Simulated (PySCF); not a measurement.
# M06-2X/STO-6G run of CSe (SMILES [C][Se])

Aim: the vertical singlet–triplet gap of CSe at M06-2X/STO-6G, from 2 runs. The job is set up through a Python script.

Program for the calculation: PySCF 2.14.0.

15 further runs of the same task are left out: 6 that didn't finish, 9 set aside as unsound or not needed.

**1. Starting point**

The species is CSe (2 atoms), meant as a singlet with charge 0. As SMILES, `[C][Se]`. Geometry: relaxed at PBE0-D4/def2-TZVP.

Bond lengths: C1–Se2 1.671 Å.

**2. A single-point energy at M06-2X/STO-6G**

run.py

```python
from pyscf import gto, dft

molecule = gto.M(
    atom=[
    ('C', (0.000000, 0.000000, -0.008520)),
    ('Se', (-0.000000, -0.000000, 1.662780)),
],
    basis='sto-6g',
    max_memory=1860,
    verbose=4,
)

mf = dft.RKS(molecule, xc='m06-2x')
mf.grids.level = 5
mf.conv_tol = 1e-10
mf.kernel()
if not mf.converged:
    mf = mf.newton().run(mf.mo_coeff, mf.mo_occ)

e_final = mf.e_tot
print('Final energy', e_final)
```

On the command line:

```sh
OMP_NUM_THREADS=1 python run.py
```

Standard output:

```text
PySCF version 2.14.0

[INPUT] num. atoms = 2
[INPUT] num. electrons = 40
[INPUT] charge = 0
[INPUT] spin (= nelec alpha-beta = 2S) = 0
[INPUT] symmetry False subgroup None
[INPUT] Mole.unit = angstrom
[INPUT] Symbol           X                Y                Z      unit          X                Y                Z       unit  Magmom
[INPUT]  1 C      0.000000000000   0.000000000000  -0.008520000000 AA    0.000000000000   0.000000000000  -0.016100466581 Bohr   0.0
[INPUT]  2 Se     0.000000000000   0.000000000000   1.662780000000 AA    0.000000000000   0.000000000000   3.142198805404 Bohr   0.0

nuclear repulsion = 64.5917256193861
number of shells = 11
number of NR pGTOs = 138
number of NR cGTOs = 23
basis = sto-6g
ecp = {}

******** <class 'pyscf.dft.rks.RKS'> ********
method = RKS
initial guess = minao
damping factor = 0
level_shift factor = 0
DIIS = <class 'pyscf.scf.diis.CDIIS'>
diis_start_cycle = 1
diis_space = 8
diis_damp = 0
SCF conv_tol = 1e-10
SCF conv_tol_grad = None
SCF max_cycles = 50
direct_scf = True
direct_scf_tol = 1e-13
XC library pyscf.dft.libxc version 7.0.0
    S. Lehtola, C. Steigemann, M. J.T. Oliveira, and M. A.L. Marques.,  SoftwareX 7, 1–5 (2018)
XC functionals = m06-2x
    Y. Zhao and D. G. Truhlar.,  Theor. Chem. Acc. 120, 215 (2008)
    Y. Zhao and D. G. Truhlar.,  Theor. Chem. Acc. 120, 215 (2008)
radial grids:
    Treutler-Ahlrichs [JCP 102, 346 (1995); DOI:10.1063/1.469408] (M4) radial grids

becke partition: Becke, JCP 88, 2547 (1988); DOI:10.1063/1.454033
pruning grids: <function nwchem_prune>
grids dens level: 5
symmetrized grids: False
atomic radii adjust function: <function treutler_atomic_radii_adjust>
small_rho_cutoff = 0
Set gradient conv threshold to 1e-05
Initial guess from minao.
tot grids = 87720
init E= -2424.34466053245
  HOMO = -0.402731025636659  LUMO = -0.175435734203445  gap/eV = 6.18502
cycle= 1 E= -2426.7192637619  delta_E= -2.37  |g|= 0.658  |ddm|= 2.14
  HOMO = -0.289077509964655  LUMO = -0.0114791306899634  gap/eV = 7.55384
cycle= 2 E= -2425.69185390203  delta_E= 1.03  |g|= 1.79  |ddm|= 3.07
  HOMO = -0.257699673051295  LUMO = 0.0572423661757938  gap/eV = 8.57001
cycle= 3 E= -2426.9141024145  delta_E= -1.22  |g|= 0.0202  |ddm|= 2.16
  HOMO = -0.258497348892013  LUMO = 0.0723007722263297  gap/eV = 9.00148
cycle= 4 E= -2426.91431198936  delta_E= -0.00021  |g|= 0.00156  |ddm|= 0.0556
  HOMO = -0.258219845175629  LUMO = 0.0711517403802161  gap/eV = 8.96266
cycle= 5 E= -2426.91431380482  delta_E= -1.82e-06  |g|= 0.000975  |ddm|= 0.00513
  HOMO = -0.258271802172001  LUMO = 0.0709613041172783  gap/eV = 8.95889
cycle= 6 E= -2426.91431414251  delta_E= -3.38e-07  |g|= 0.00035  |ddm|= 0.00188
  HOMO = -0.258307530333732  LUMO = 0.0709457538982294  gap/eV = 8.95944
cycle= 7 E= -2426.91431418438  delta_E= -4.19e-08  |g|= 3.25e-05  |ddm|= 0.000481
  HOMO = -0.258311286314406  LUMO = 0.070946356183493  gap/eV = 8.95956
cycle= 8 E= -2426.91431418476  delta_E= -3.87e-10  |g|= 9.81e-08  |ddm|= 4.43e-05
  HOMO = -0.258311286807677  LUMO = 0.0709464221734389  gap/eV = 8.95956
cycle= 9 E= -2426.91431418476  delta_E= 4.09e-12  |g|= 4.34e-08  |ddm|= 3.17e-07
  HOMO = -0.258311271908273  LUMO = 0.0709464287284197  gap/eV = 8.95956
Extra cycle  E= -2426.91431418476  delta_E= -3.18e-12  |g|= 8.97e-08  |ddm|= 1.74e-07
converged SCF energy = -2426.91431418476
Final energy -2426.9143141847626
```

Wall time 3.3 s (1 thread of Arm Neoverse V1, shared host); peak memory 0.19 GiB.

**3. The triplet, same level**

input.xyz

```xyz
2
CSe
C      0.000000     0.000000    -0.008520
Se     0.000000     0.000000     1.662780
```

run.py

```python
from pyscf import gto, dft

mol = gto.M(
    atom='input.xyz',
    verbose=3,
    spin=2,
    max_memory=1860,
    basis='sto-6g',
)

myscf = dft.UKS(mol, xc='m06-2x')
myscf.conv_tol = 1e-10
myscf.grids.level = 5
myscf.kernel()
if not myscf.converged:
    myscf = myscf.newton().run(myscf.mo_coeff, myscf.mo_occ)

etot = myscf.e_tot
print('Final energy', etot)
```

On the command line:

```sh
OMP_NUM_THREADS=1 python run.py
```

Standard output:

```text
WARN: HOMO -0.175435734203442 >= LUMO -0.402731025636665

WARN: HOMO -0.0989658348330177 >= LUMO -0.153232930853646

converged SCF energy = -2426.81044562947  <S^2> = 2.0831945  2S+1 = 3.0549596
Final energy -2426.810445629467
```

Wall time 6 s (1 thread of Arm Neoverse V1, shared host); peak memory 0.2 GiB.

**4. Outcome**

Level: M06-2X/STO-6G.

| quantity | value |
| --- | --- |
| singlet: total energy | -2426.91431 Eh |
| singlet: dipole moment | 0.71 D |
| singlet: HOMO energy | -7.03 eV |
| singlet: LUMO energy | 1.93 eV |
| singlet: HOMO–LUMO gap | 8.96 eV |
| triplet: total energy | -2426.81045 Eh |
| triplet: dipole moment | 0.79 D |
| triplet: HOMO energy (highest over α and β) | -3.60 eV |
| triplet: LUMO energy (lowest over α and β) | -0.06 eV |
| triplet: ⟨S²⟩ | 2.083 |
| vertical energy of the triplet above the singlet | 2.826 eV |

**Reading.** At this shape the triplet lies 2.83 eV (65 kcal/mol) above the singlet. In a minimal basis such a difference can be off by several eV, whatever the method.
